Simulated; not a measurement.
# GeH5 (doublet): inputs that go wrong at distance Ge1–H5 along a hydrogen transfer = 2.005 Å

3 inputs are run for GeH5 (doublet) as typed; the log has to tell whether the result can be used and what must change.

Program: an electronic-structure code, Gaussian basis. Level of theory: the settings change from run to run. These are calculated values, not measurements.

### Step 1. What is computed

The geometry derives from fragments relaxed apart (PBE0/def2-TZVP) and kept rigid, so it is no stationary point. A hydrogen atom is moved between rigid fragments. No spin-orbit coupling is included. The filled d shell of Ge counts as core when cores are frozen.

6 atoms, charge 0, spin multiplicity 2.

Atoms are counted from 1 here; the program's logs count them from 0.

Bond lengths: Ge1–H2 1.534 Å, Ge1–H3 1.534 Å, Ge1–H4 1.534 Å. Angles: H2–Ge1–H3 109.5°, H2–Ge1–H4 109.5°, H3–Ge1–H4 109.5°.

### Step 2. Try 1

in.yaml reads:

```yaml
crystal:
  periodic: [false, false, false]
  atoms:
    - {symbol: Ge, position_ang: [-0.044229, 0.000000, 0.000000]}
    - {symbol: H, position_ang: [-0.555679, 1.446599, 0.000000]}
    - {symbol: H, position_ang: [-0.555679, -0.723300, 1.252791]}
    - {symbol: H, position_ang: [-0.555679, -0.723299, -1.252792]}
    - {symbol: H, position_ang: [1.960771, 0.000000, 0.000000]}
    - {symbol: H, position_ang: [2.893771, 0.000000, 0.000000]}
basis:
  gaussian: {orbitals: cc-pVDZ}
magnetization: {spin_polarized: false, initial_magnetization: 1}
correlation: {method: sc_nevpt2, electrons: outside_noble_gas, active_space: {window: {electrons: 1, orbitals: 7}, states: [{multiplicity: 2, weights: [0.5, 1]}], root: 1}}
output: {forces: true}
```

On the command line:

```
$ dft run in.yaml --threads 1 --pin off --events-out ev --progress --plain --max-ram 2393MiB
```

Output:

```text
Functional definition: HF
  name "HF"
  cite "Fock, Z. Phys. 61, 126 (1930) doi:10.1007/BF01340294"
  parent pbe
  exchange = exact_x
  correlation = 0
998 factors; integrals over basis functions are off by at most 2.2e-7 eV
mean field evaluation 1: about -56548.1123 eV, gradient 8.8e0 eV
mean field evaluation 2: about -56548.1264 eV, gradient 8.9e0 eV
mean field evaluation 4: about -56548.6859 eV, gradient 6.4e-1 eV
mean field evaluation 8: about -56548.6909 eV, gradient 6.5e-2 eV
mean field -56548.69106823 eV, -2078.1260666780 hartree, gradient 8.7e-7 eV, S^2 0.750000; 0 other end points of the search recorded, 0 dependent functions left out
reference -56548.69106823 eV, -2078.1260666780 hartree; 19, 18 occupied and 33, 34 virtual orbitals, 998 factors
state -56548.58433470 eV, -2078.1221442932 hartree
state -56542.79169823 eV, -2077.9092688292 hartree
state -56548.58433470 eV, -2078.1221442932 hartree; corrected -56552.18456786 eV, -2078.2544504215 hartree
state -56542.79169823 eV, -2077.9092688292 hartree; corrected -56546.29302483 eV, -2078.0379402084 hartree
WARN: 5 active orbitals are nearly empty or full. The corrections depend on them more than the energy does, and are more stable in an active space without them
the calculation of the forces begins
Error: an active orbital is full or empty, and SC-NEVPT2 has no forces then: leave it out of the active space
```

Wall time 3.4 s (1 thread of Arm Neoverse V1, shared host).

Diagnosis: The run stopped with an error. It says: «an active orbital is full or empty, and SC-NEVPT2 has no forces then: leave it out of the active space». Cure: drop the forces, or choose an active space whose orbitals are all partly filled.

### Step 3. Try 2

in.yaml reads:

```yaml
crystal:
  periodic: [false, false, false]
  atoms:
    - {symbol: Ge, position_ang: [-0.044229, 0.000000, 0.000000]}
    - {symbol: H, position_ang: [-0.555679, 1.446599, 0.000000]}
    - {symbol: H, position_ang: [-0.555679, -0.723300, 1.252791]}
    - {symbol: H, position_ang: [-0.555679, -0.723299, -1.252792]}
    - {symbol: H, position_ang: [1.960771, 0.000000, 0.000000]}
    - {symbol: H, position_ang: [2.893771, 0.000000, 0.000000]}
basis:
  gaussian: {orbitals: 6-31G}
magnetization: {spin_polarized: false, initial_magnetization: 1}
correlation: {method: sc_nevpt2, electrons: outside_noble_gas, active_space: {window: {electrons: 3, orbitals: 3}, states: [{multiplicity: 2, irrep: 12, weights: [1]}]}}
```

Same command.

Output:

```text
Functional definition: HF
  name "HF"
  cite "Fock, Z. Phys. 61, 126 (1930) doi:10.1007/BF01340294"
  parent pbe
  exchange = exact_x
  correlation = 0
718 factors; integrals over basis functions are off by at most 1.4e-7 eV
mean field evaluation 1: about -56539.3307 eV, gradient 8.2e0 eV
mean field evaluation 2: about -56539.3595 eV, gradient 8.3e0 eV
mean field evaluation 4: about -56539.7867 eV, gradient 1.3e0 eV
mean field evaluation 8: about -56539.7936 eV, gradient 4.1e-3 eV
mean field -56539.79360709 eV, -2077.7990910120 hartree, gradient 2.0e-6 eV, S^2 0.750000; 0 other end points of the search recorded, 0 dependent functions left out
reference -56539.79360709 eV, -2077.7990910120 hartree; 19, 18 occupied and 20, 21 virtual orbitals, 718 factors
Error: the irrep 12 is not accepted for these orbitals, which take A', A'', or 1 to 2
```

Run time: 0.51 s. Hardware: 1 thread of Arm Neoverse V1, shared host.

Diagnosis: The run stopped with an error. The symmetry label isn't in the molecule's group. Cure: name an irrep that the log lists.

### Step 4. Try 3

in.yaml reads:

```yaml
crystal:
  periodic: [false, false, false]
  atoms:
    - {symbol: Ge, position_ang: [-0.044229, 0.000000, 0.000000]}
    - {symbol: H, position_ang: [-0.555679, 1.446599, 0.000000]}
    - {symbol: H, position_ang: [-0.555679, -0.723300, 1.252791]}
    - {symbol: H, position_ang: [-0.555679, -0.723299, -1.252792]}
    - {symbol: H, position_ang: [1.960771, 0.000000, 0.000000]}
    - {symbol: H, position_ang: [2.893771, 0.000000, 0.000000]}
basis:
  gaussian: {orbitals: cc-pVDZ}
magnetization: {spin_polarized: false, initial_magnetization: 1}
hamiltonian: {pseudopotentials: {relativity: scalar}}
correlation: {method: sc_nevpt2, electrons: outside_noble_gas}
```

Same command.

Output:

```text
Error: this correlation method needs an active space: name one as the reference
```

It took 0.03 s on 1 thread of Arm Neoverse V1, shared host.

What is wrong: The run was refused. This method needs an active space and has none. To mend it, add an active_space block.

### Step 5. Summary

```tsv
try	level	ended	cause	time
1	NEVPT2(1,7)/cc-pVDZ	stopped by an error	an active orbital is full or empty, and SC-NEVPT2 has no forces then: leave it out of the active space	3.4 s
2	NEVPT2(3,3)/6-31G	stopped by an error	the symmetry label isn't in the molecule's group	0.51 s
3	'sc_nevpt2'/cc-pVDZ	refused	this method needs an active space and has none	0.03 s
```

2 stopped by an error, 1 refused.
